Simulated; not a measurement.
**Rh: a two-dimensional strain map**

The task, for Rh: map the energy over biaxial and axial strain.

Computed with an electronic-structure code (DFT PBEsol, scalar-relativistic, plane waves, PAW, unless a step's input says otherwise).

## (1) Starting point

The structure is cubic, space group Fm-3m (No. 225). Conventional cell: a = 3.803 Å, b = 3.803 Å, c = 3.803 Å, α = 90.00°, β = 90.00°, γ = 90.00°. Rh (site symmetry m-3m) has 12 Rh at 2.69 Å in its first shell of neighbours.

As a file:

```xyz
1
Lattice="0.0000 1.9016 1.9016 1.9016 0.0000 1.9016 1.9016 1.9016 0.0000" Properties=species:S:1:pos:R:3 pbc="T T T"
Rh    0.0000    0.0000    0.0000
```

The cell is taken as given, not relaxed at this level.

## (2) The reference cell

Reference values: F = -6338.7493 eV; pressure -5.07 GPa; largest force 0.000 eV/Å; gap on the mesh none (metal). It was computed beforehand with the settings of the runs below.

## (3) The scan: a two-dimensional strain map

The cell is strained by p along both x and y and by q along z, with fractional coordinates fixed.

## (4) At p = -0.050, q = -0.050

File input.yaml:

```yaml
crystal:
  lattice:
    - [0.0, 1.8064725, 1.8064725]
    - [1.8064725, 0.0, 1.8064725]
    - [1.8064725, 1.8064725, 0.0]
  atoms:
    - { symbol: Rh, position: [0.0, 0.0, 0.0] }
basis:
  ecutwfc: 420
kpoints:
  mp_grid: { grid: [22, 22, 22] }
hamiltonian:
  xc: pbesol
scf:
  occupations: { method: gaussian, width: 0.15 }
output:
  forces: true
  stress: true
  eigenvalues: true
```

On the command line:

```
dft run input.yaml --threads 1 --pin off --max-ram 2560MiB --backend cpu --events-out ev --progress --plain --runs-dir out
```

What it wrote, shortened:

```text
Warning: RAYON_NUM_THREADS=1 ignored (pool sized by the plan → 1); use --threads N
[...]
Pseudopotentials: kind: paw
Pseudopotential: Rh, paw, valence charge 17, recommended cutoff 420 eV (normal), Rh.paw
Functional definition: PBEsol
[...]
Crystal: 1 atoms, lattice volume = 11.790 Å³
Basis set: ecut = 420 eV, 259 PW (Γ), exchange–correlation on 36×36×36 points (8 copies of the dense FFT grid, shifted against one another)
Bands: 13, of which v1, the nominal top of the filled ones, is band 9 counted from 1 (8 counted from 0)
Symmetry: 48 space group operations
Space group: Fm-3m (ITA 225), of the structure as read, at distance tolerance 2.3e-5 Å
k-points: 328 of 10648
[...]
SCF converged after 6 iterations
Free energy (F): -6338.488945 eV
[...]
E sigma→0 (E₀):  -6338.483044 eV
Entropy (-TS):   -0.011802 eV (-11.802 meV/atom)
Fermi energy:    27.023941 eV
[...]
--- Forces (eV/Å), atoms counted from 1 ---
  atom   1  Rh    -0.00000000     0.00000000    -0.00000000
[...]
--- Stress (GPa, compression-positive) ---
       56.532457       0.000000      -0.000000
       -0.000000      56.532457      -0.000000
       -0.000000       0.000000      56.532457
  P = ⅓ Tr σ = 56.5325 GPa (565.325 kbar)
--- Band table (eV; the first three rows and the last of 328) ---
  k-point 0: bands = ["-52.3263", "-19.5558", "-19.5558", "-19.5558", "17.8075", "23.0943", "23.0943", "23.0943", "25.7793", "25.7793", "42.4537", "48.6147", "48.6147"]
[...]
```

Wall time 3.2 s (1 thread of Intel Xeon Platinum 8375C at 2.90GHz (Ice Lake), shared host); peak memory 0.37 GiB.

## (5) At p = -0.050, q = 0.000

Changes to input.yaml since step 4:

```diff
@@ -2,4 +2,4 @@
   lattice:
-    - [0.0, 1.8064725, 1.8064725]
-    - [1.8064725, 0.0, 1.8064725]
+    - [0.0, 1.8064725, 1.90155]
+    - [1.8064725, 0.0, 1.90155]
     - [1.8064725, 1.8064725, 0.0]
```

On the command line:

```
dft run input.yaml --threads 1 --pin off --max-ram 2560MiB --backend cpu --events-out ev --progress --plain --runs-dir out
```

What it wrote, shortened:

```text
Warning: RAYON_NUM_THREADS=1 ignored (pool sized by the plan → 1); use --threads N
[...]
[... 3 set-up lines as earlier in the session ...]
[...]
Crystal: 1 atoms, lattice volume = 12.411 Å³
Basis set: ecut = 420 eV, 259 PW (Γ), exchange–correlation on 36×36×36 points (8 copies of the dense FFT grid, shifted against one another)
[...]
--- Forces (eV/Å), atoms counted from 1 ---
  atom   1  Rh     0.00000000     0.00000000     0.00000000
[...]
--- Stress (GPa, compression-positive) ---
       37.344245       0.000000       0.000000
        0.000000      37.344245       0.000000
        0.000000       0.000000      19.748532
  P = ⅓ Tr σ = 31.4790 GPa (314.790 kbar)
--- Band table (eV; the first three rows and the last of 834) ---
  k-point 0: bands = ["-53.8056", "-21.1584", "-21.1228", "-21.1228", "16.5222", "21.2921", "21.9527", "21.9527", "23.7695", "24.5864", "40.9562", "45.6600", "47.3844"]
[...]
```

Run time: 7 s. Hardware: 1 thread of Intel Xeon Platinum 8375C at 2.90GHz (Ice Lake), shared host; peak memory 0.45 GiB.

## (6) Point p = -0.050, q = 0.050

Changes to input.yaml since step 5:

```diff
@@ -2,4 +2,4 @@
   lattice:
-    - [0.0, 1.8064725, 1.90155]
-    - [1.8064725, 0.0, 1.90155]
+    - [0.0, 1.8064725, 1.9966275]
+    - [1.8064725, 0.0, 1.9966275]
     - [1.8064725, 1.8064725, 0.0]
@@ -19 +19,5 @@
   eigenvalues: true
+  write_density: true
+  write_potential: true
+  elf: true
+  volumetric_format: npy
```

On the command line:

```
dft run input.yaml --threads 1 --pin off --max-ram 2560MiB --backend cpu --events-out ev --progress --plain --runs-dir out
```

What it wrote, shortened:

```text
[...]
SCF converged after 6 iterations
Free energy (F): -6338.655253 eV
[...]
E sigma→0 (E₀):  -6338.648276 eV
Entropy (-TS):   -0.013953 eV (-13.953 meV/atom)
Fermi energy:    23.814846 eV
[...]
--- Forces (eV/Å), atoms counted from 1 ---
  atom   1  Rh     0.00000000     0.00000000     0.00000000
[...]
--- Stress (GPa, compression-positive) ---
       23.591514       0.000000       0.000000
        0.000000      23.591514      -0.000000
        0.000000       0.000000      -6.597865
  P = ⅓ Tr σ = 13.5284 GPa (135.284 kbar)
--- Band table (eV; the first three rows and the last of 834) ---
  k-point 0: bands = ["-55.1448", "-22.5941", "-22.5301", "-22.5301", "15.3771", "19.6877", "20.9374", "20.9374", "21.9490", "23.4596", "39.6605", "43.1384", "46.1856"]
[...]
```

It took 11 s on 1 thread of Intel Xeon Platinum 8375C at 2.90GHz (Ice Lake), shared host; peak memory 0.47 GiB.

The maps below are laid out on this run's own conventional cell (a, b, c = 2.555, 2.555, 3.993 Å).

Density in a lattice plane of the grid's cell (edges 2.55 and 3.99 Å, at 0.000 of the third edge), which holds Rh.

Ten even steps from '0' (0.19 e/Å³) to '9' (15.13 e/Å³):
```
8864210000012468
6542100000001245
3221000000000122
1100000000000001
0000000000000000
0000000000000000
0000000000000000
0000000000000000
0000000000000000
0000000000000000
0000000000000000
0000000000000000
0000000000000000
0000000000000000
0000000000000000
1100000000000001
3221000000000122
6542100000001245
8864210000012468
9974210000012479
```
Columns run along the first of these edges and rows up along the second, over one cell in 16 and 20 even steps from the bottom left corner. Atoms in the plane (fractional): Rh at (0.00, 0.00).

ELF in the same plane.

Ten even steps from '0' (0.19) to '9' (0.77):
```
9998631010136899
9987420010024789
8764210010012467
5432000111000234
1100001111100001
0000111111111000
0000111111111000
0000011111110000
0000001111100000
0000001111100000
0000001111100000
0000011111110000
0000111111111000
0000111111111000
1100001111100001
5432000111000234
8764210010012467
9987420010024789
9998631010136899
9998742111247899
```
Columns run along the first of these edges and rows up along the second, over one cell in 16 and 20 even steps from the bottom left corner. Atoms in the plane (fractional): Rh at (0.00, 0.00).

Both are smooth fields of the valence electrons: close to the nuclei they are not physical.

## (7) Point p = 0.000, q = -0.050

Changes to input.yaml since step 6:

```diff
@@ -2,5 +2,5 @@
   lattice:
-    - [0.0, 1.8064725, 1.9966275]
-    - [1.8064725, 0.0, 1.9966275]
-    - [1.8064725, 1.8064725, 0.0]
+    - [0.0, 1.90155, 1.8064725]
+    - [1.90155, 0.0, 1.8064725]
+    - [1.90155, 1.90155, 0.0]
   atoms:
```

On the command line:

```
dft run input.yaml --threads 1 --pin off --max-ram 2560MiB --backend cpu --events-out ev --progress --plain --runs-dir out
```

What it wrote, shortened:

```text
[...]
SCF converged after 6 iterations
Free energy (F): -6338.719217 eV
[...]
E sigma→0 (E₀):  -6338.712354 eV
Entropy (-TS):   -0.013726 eV (-13.726 meV/atom)
Fermi energy:    23.744684 eV
[...]
--- Forces (eV/Å), atoms counted from 1 ---
  atom   1  Rh     0.00000000     0.00000000    -0.00000000
[...]
--- Stress (GPa, compression-positive) ---
        6.516066       0.000000       0.000000
        0.000000       6.516066       0.000000
        0.000000      -0.000000      20.347553
  P = ⅓ Tr σ = 11.1266 GPa (111.266 kbar)
--- Band table (eV; the first three rows and the last of 834) ---
  k-point 0: bands = ["-55.2227", "-22.6479", "-22.6479", "-22.6169", "15.3155", "20.2246", "20.2246", "20.7933", "22.3181", "23.0177", "39.4617", "44.4578", "44.4578"]
[...]
```

It took 11 s on 1 thread of Intel Xeon Platinum 8375C at 2.90GHz (Ice Lake), shared host; peak memory 0.47 GiB.

The maps below are laid out on this run's own conventional cell (a, b, c = 2.689, 2.689, 3.613 Å).

Density in a lattice plane of the grid's cell (edges 2.69 and 3.61 Å, at 0.000 of the third edge), which holds Rh.

Values in e/Å³, 12 rows by 8 columns:
```
11.51  7.84  2.76  0.61  0.35  0.61  2.76  7.84
 5.25  3.46  1.20  0.43  0.31  0.43  1.20  3.46
 1.11  0.81  0.48  0.32  0.29  0.32  0.48  0.81
 0.37  0.34  0.31  0.31  0.31  0.31  0.31  0.34
 0.21  0.23  0.27  0.32  0.35  0.32  0.27  0.23
 0.18  0.20  0.26  0.33  0.37  0.33  0.26  0.20
 0.21  0.23  0.27  0.32  0.35  0.32  0.27  0.23
 0.37  0.34  0.31  0.31  0.31  0.31  0.31  0.34
 1.11  0.81  0.48  0.32  0.29  0.32  0.48  0.81
 5.25  3.46  1.20  0.43  0.31  0.43  1.20  3.46
11.51  7.84  2.76  0.61  0.35  0.61  2.76  7.84
15.13 10.62  3.83  0.74  0.38  0.74  3.83 10.62
```
Columns run along the first of these edges and rows up along the second, over one cell in 8 and 12 even steps from the bottom left corner. Atoms in the plane (fractional): Rh at (0.00, 0.00).

ELF in the same plane.

Ten even steps from '0' (0.19) to '9' (0.77):
```
999874211111247899
999763100100136799
987631001110013678
665310001110001356
322100011111000122
000001111111110000
000011111111111000
000001111111110000
000000111111100000
000000111111100000
000000111111100000
000001111111110000
000011111111111000
000001111111110000
322100011111000122
665310001110001356
987631001110013678
999763100100136799
999874211111247899
999975211111257999
```
Columns run along the first of these edges and rows up along the second, over one cell in 18 and 20 even steps from the bottom left corner. Atoms in the plane (fractional): Rh at (0.00, 0.00).

Both are smooth fields of the valence electrons: close to the nuclei they are not physical.

## (8) Point p = 0.000, q = 0.050

File input.yaml:

```yaml
crystal:
  lattice:
    - [0.0, 1.90155, 1.9966275]
    - [1.90155, 0.0, 1.9966275]
    - [1.90155, 1.90155, 0.0]
  atoms:
    - { symbol: Rh, position: [0.0, 0.0, 0.0] }
basis:
  ecutwfc: 420
kpoints:
  mp_grid: { grid: [22, 22, 22] }
hamiltonian:
  xc: pbesol
scf:
  occupations: { method: gaussian, width: 0.15 }
output:
  forces: true
  stress: true
  eigenvalues: true
```

On the command line:

```
dft run input.yaml --threads 1 --pin off --max-ram 2560MiB --backend cpu --events-out ev --progress --plain --runs-dir out
```

What it wrote, shortened:

```text
[...]
SCF converged after 6 iterations
Free energy (F): -6338.685889 eV
[...]
E sigma→0 (E₀):  -6338.677768 eV
Entropy (-TS):   -0.016242 eV (-16.242 meV/atom)
Fermi energy:    20.861541 eV
[...]
--- Forces (eV/Å), atoms counted from 1 ---
  atom   1  Rh    -0.00000000     0.00000000    -0.00000000
[...]
--- Stress (GPa, compression-positive) ---
      -12.676946       0.000000       0.000000
        0.000000     -12.676946       0.000000
        0.000000       0.000000     -23.365650
  P = ⅓ Tr σ = -16.2398 GPa (-162.398 kbar)
--- Band table (eV; the first three rows and the last of 834) ---
  k-point 0: bands = ["-57.8032", "-25.3643", "-25.3396", "-25.3396", "13.1722", "17.6651", "18.1789", "18.1789", "19.6318", "20.2450", "36.6785", "40.8362", "42.1630"]
[...]
```

It took 8.2 s on 1 thread of Intel Xeon Platinum 8375C at 2.90GHz (Ice Lake), shared host; peak memory 0.47 GiB.

## (9) p = 0.050, q = -0.050

Changes to input.yaml since step 8:

```diff
@@ -2,5 +2,5 @@
   lattice:
-    - [0.0, 1.90155, 1.9966275]
-    - [1.90155, 0.0, 1.9966275]
-    - [1.90155, 1.90155, 0.0]
+    - [0.0, 1.9966275, 1.8064725]
+    - [1.9966275, 0.0, 1.8064725]
+    - [1.9966275, 1.9966275, 0.0]
   atoms:
```

On the command line:

```
dft run input.yaml --threads 1 --pin off --max-ram 2560MiB --backend cpu --events-out ev --progress --plain --runs-dir out
```

What it wrote, shortened:

```text
Warning: RAYON_NUM_THREADS=1 ignored (pool sized by the plan → 1); use --threads N
[...]
[... 3 set-up lines as earlier in the session ...]
[...]
Crystal: 1 atoms, lattice volume = 14.403 Å³
Basis set: ecut = 420 eV, 275 PW (Γ), exchange–correlation on 36×36×40 points (8 copies of the dense FFT grid, shifted against one another)
[...]
--- Forces (eV/Å), atoms counted from 1 ---
  atom   1  Rh     0.00000000     0.00000000     0.00000000
[...]
--- Stress (GPa, compression-positive) ---
      -21.077913       0.000000       0.000000
        0.000000     -21.077913       0.000000
        0.000000       0.000000      -2.272751
  P = ⅓ Tr σ = -14.8095 GPa (-148.095 kbar)
--- Band table (eV; the first three rows and the last of 834) ---
  k-point 0: bands = ["-57.7264", "-25.2856", "-25.2856", "-25.2330", "13.2243", "17.8035", "17.8035", "18.7314", "19.3983", "20.5167", "36.8790", "40.8598", "40.8598"]
[...]
```

It took 8.3 s on 1 thread of Intel Xeon Platinum 8375C at 2.90GHz (Ice Lake), shared host; peak memory 0.46 GiB.

## (10) At p = 0.050, q = 0.000

Changes to input.yaml since step 9:

```diff
@@ -2,4 +2,4 @@
   lattice:
-    - [0.0, 1.9966275, 1.8064725]
-    - [1.9966275, 0.0, 1.8064725]
+    - [0.0, 1.9966275, 1.90155]
+    - [1.9966275, 0.0, 1.90155]
     - [1.9966275, 1.9966275, 0.0]
```

On the command line:

```
dft run input.yaml --threads 1 --pin off --max-ram 2560MiB --backend cpu --events-out ev --progress --plain --runs-dir out
```

What it wrote, shortened:

```text
[...]
SCF converged after 6 iterations
Free energy (F): -6338.592477 eV
[...]
E sigma→0 (E₀):  -6338.583591 eV
Entropy (-TS):   -0.017771 eV (-17.771 meV/atom)
Fermi energy:    19.556722 eV
[...]
--- Forces (eV/Å), atoms counted from 1 ---
  atom   1  Rh     0.00000000     0.00000000     0.00000000
[...]
--- Stress (GPa, compression-positive) ---
      -27.875152       0.000000       0.000000
        0.000000     -27.875152       0.000000
        0.000000       0.000000     -19.262470
  P = ⅓ Tr σ = -25.0043 GPa (-250.043 kbar)
--- Band table (eV; the first three rows and the last of 834) ---
  k-point 0: bands = ["-58.9728", "-26.5752", "-26.5752", "-26.5516", "12.2190", "16.7673", "16.7673", "17.2108", "18.4346", "18.9653", "35.3901", "39.7455", "39.7455"]
[...]
```

Wall time 8.6 s (1 thread of Intel Xeon Platinum 8375C at 2.90GHz (Ice Lake), shared host); peak memory 0.48 GiB.

## (11) p = 0.050, q = 0.050

Changes to input.yaml since step 10:

```diff
@@ -2,4 +2,4 @@
   lattice:
-    - [0.0, 1.9966275, 1.90155]
-    - [1.9966275, 0.0, 1.90155]
+    - [0.0, 1.9966275, 1.9966275]
+    - [1.9966275, 0.0, 1.9966275]
     - [1.9966275, 1.9966275, 0.0]
```

On the command line:

```
dft run input.yaml --threads 1 --pin off --max-ram 2560MiB --backend cpu --events-out ev --progress --plain --runs-dir out
```

What it wrote, shortened:

```text
Warning: RAYON_NUM_THREADS=1 ignored (pool sized by the plan → 1); use --threads N
[...]
[... 3 set-up lines as earlier in the session ...]
[...]
Crystal: 1 atoms, lattice volume = 15.919 Å³
Basis set: ecut = 420 eV, 331 PW (Γ), exchange–correlation on 40×40×40 points (8 copies of the dense FFT grid, shifted against one another)
[...]
--- Forces (eV/Å), atoms counted from 1 ---
  atom   1  Rh    -0.00000000     0.00000000    -0.00000000
[...]
--- Stress (GPa, compression-positive) ---
      -31.646051      -0.000000      -0.000000
        0.000000     -31.646051       0.000000
       -0.000000       0.000000     -31.646051
  P = ⅓ Tr σ = -31.6461 GPa (-316.461 kbar)
--- Band table (eV; the first three rows and the last of 328) ---
  k-point 0: bands = ["-60.0916", "-27.7289", "-27.7289", "-27.7289", "11.3206", "15.8587", "15.8587", "15.8587", "17.5330", "17.5330", "34.1041", "38.6704", "38.6704"]
[...]
```

It took 3.3 s on 1 thread of Intel Xeon Platinum 8375C at 2.90GHz (Ice Lake), shared host; peak memory 0.39 GiB.

## (12) Point p = -0.050, q = -0.025

Changes to input.yaml since step 11:

```diff
@@ -2,5 +2,5 @@
   lattice:
-    - [0.0, 1.9966275, 1.9966275]
-    - [1.9966275, 0.0, 1.9966275]
-    - [1.9966275, 1.9966275, 0.0]
+    - [0.0, 1.8064725, 1.85401125]
+    - [1.8064725, 0.0, 1.85401125]
+    - [1.8064725, 1.8064725, 0.0]
   atoms:
```

On the command line:

```
dft run input.yaml --threads 1 --pin off --max-ram 2560MiB --backend cpu --events-out ev --progress --plain --runs-dir out
```

What it wrote, shortened:

```text
Warning: RAYON_NUM_THREADS=1 ignored (pool sized by the plan → 1); use --threads N
[...]
[... 3 set-up lines as earlier in the session ...]
[...]
Crystal: 1 atoms, lattice volume = 12.101 Å³
Basis set: ecut = 420 eV, 259 PW (Γ), exchange–correlation on 36×36×36 points (8 copies of the dense FFT grid, shifted against one another)
[...]
--- Forces (eV/Å), atoms counted from 1 ---
  atom   1  Rh     0.00000000     0.00000000     0.00000000
[...]
--- Stress (GPa, compression-positive) ---
       46.123190       0.000000       0.000000
        0.000000      46.123190       0.000000
        0.000000       0.000000      36.724524
  P = ⅓ Tr σ = 42.9903 GPa (429.903 kbar)
--- Band table (eV; the first three rows and the last of 834) ---
  k-point 0: bands = ["-53.0847", "-20.3794", "-20.3609", "-20.3609", "17.1459", "22.1664", "22.5058", "22.5058", "24.7506", "25.1741", "41.6772", "47.0744", "47.9945"]
[...]
```

It took 7 s on 1 thread of Intel Xeon Platinum 8375C at 2.90GHz (Ice Lake), shared host; peak memory 0.46 GiB.

## (13) p = -0.050, q = 0.025

Changes to input.yaml since step 12:

```diff
@@ -2,4 +2,4 @@
   lattice:
-    - [0.0, 1.8064725, 1.85401125]
-    - [1.8064725, 0.0, 1.85401125]
+    - [0.0, 1.8064725, 1.94908875]
+    - [1.8064725, 0.0, 1.94908875]
     - [1.8064725, 1.8064725, 0.0]
```

On the command line:

```
dft run input.yaml --threads 1 --pin off --max-ram 2560MiB --backend cpu --events-out ev --progress --plain --runs-dir out
```

What it wrote, shortened:

```text
[...]
SCF converged after 6 iterations
Free energy (F): -6338.656888 eV
[...]
E sigma→0 (E₀):  -6338.650368 eV
Entropy (-TS):   -0.013042 eV (-13.042 meV/atom)
Fermi energy:    24.560814 eV
[...]
--- Forces (eV/Å), atoms counted from 1 ---
  atom   1  Rh     0.00000000     0.00000000     0.00000000
[...]
--- Stress (GPa, compression-positive) ---
       29.943152       0.000000       0.000000
        0.000000      29.943152       0.000000
        0.000000       0.000000       5.325062
  P = ⅓ Tr σ = 21.7371 GPa (217.371 kbar)
--- Band table (eV; the first three rows and the last of 834) ---
  k-point 0: bands = ["-54.4914", "-21.8959", "-21.8446", "-21.8446", "15.9335", "20.4674", "21.4311", "21.4311", "22.8359", "24.0153", "40.2855", "44.3507", "46.7820"]
[...]
```

Wall time 6.8 s (1 thread of Intel Xeon Platinum 8375C at 2.90GHz (Ice Lake), shared host); peak memory 0.46 GiB.

## (14) At p = -0.025, q = -0.050

Changes to input.yaml since step 13:

```diff
@@ -2,5 +2,5 @@
   lattice:
-    - [0.0, 1.8064725, 1.94908875]
-    - [1.8064725, 0.0, 1.94908875]
-    - [1.8064725, 1.8064725, 0.0]
+    - [0.0, 1.85401125, 1.8064725]
+    - [1.85401125, 0.0, 1.8064725]
+    - [1.85401125, 1.85401125, 0.0]
   atoms:
```

On the command line:

```
dft run input.yaml --threads 1 --pin off --max-ram 2560MiB --backend cpu --events-out ev --progress --plain --runs-dir out
```

What it wrote, shortened:

```text
[...]
SCF converged after 6 iterations
Free energy (F): -6338.651989 eV
[...]
E sigma→0 (E₀):  -6338.645634 eV
Entropy (-TS):   -0.012708 eV (-12.708 meV/atom)
Fermi energy:    25.323127 eV
[...]
--- Forces (eV/Å), atoms counted from 1 ---
  atom   1  Rh     0.00000000    -0.00000000     0.00000000
[...]
--- Stress (GPa, compression-positive) ---
       28.008109       0.000000       0.000000
        0.000000      28.008109       0.000000
        0.000000      -0.000000      36.327927
  P = ⅓ Tr σ = 30.7814 GPa (307.814 kbar)
--- Band table (eV; the first three rows and the last of 834) ---
  k-point 0: bands = ["-53.8271", "-21.1641", "-21.1641", "-21.1471", "16.5052", "21.5973", "21.5973", "21.9121", "23.9740", "24.3654", "40.9014", "46.4606", "46.4606"]
[...]
```

Wall time 7.9 s (1 thread of Intel Xeon Platinum 8375C at 2.90GHz (Ice Lake), shared host); peak memory 0.45 GiB.

## (15) At p = -0.025, q = 0.000

Changes to input.yaml since step 14:

```diff
@@ -2,4 +2,4 @@
   lattice:
-    - [0.0, 1.85401125, 1.8064725]
-    - [1.85401125, 0.0, 1.8064725]
+    - [0.0, 1.85401125, 1.90155]
+    - [1.85401125, 0.0, 1.90155]
     - [1.85401125, 1.85401125, 0.0]
```

On the command line:

```
dft run input.yaml --threads 1 --pin off --max-ram 2560MiB --backend cpu --events-out ev --progress --plain --runs-dir out
```

What it wrote, shortened:

```text
[...]
SCF converged after 6 iterations
Free energy (F): -6338.734460 eV
[...]
E sigma→0 (E₀):  -6338.727568 eV
Entropy (-TS):   -0.013785 eV (-13.785 meV/atom)
Fermi energy:    23.729068 eV
[...]
--- Forces (eV/Å), atoms counted from 1 ---
  atom   1  Rh     0.00000000     0.00000000    -0.00000000
[...]
--- Stress (GPa, compression-positive) ---
       13.046362       0.000000       0.000000
        0.000000      13.046362       0.000000
        0.000000       0.000000       5.663219
  P = ⅓ Tr σ = 10.5853 GPa (105.853 kbar)
--- Band table (eV; the first three rows and the last of 834) ---
  k-point 0: bands = ["-55.2441", "-22.6708", "-22.6551", "-22.6551", "15.2999", "20.1848", "20.4837", "20.4837", "22.4793", "22.8457", "39.4065", "44.4530", "45.2653"]
[...]
```

Run time: 7.7 s. Hardware: 1 thread of Intel Xeon Platinum 8375C at 2.90GHz (Ice Lake), shared host; peak memory 0.47 GiB.

[end of part 1 of 2]
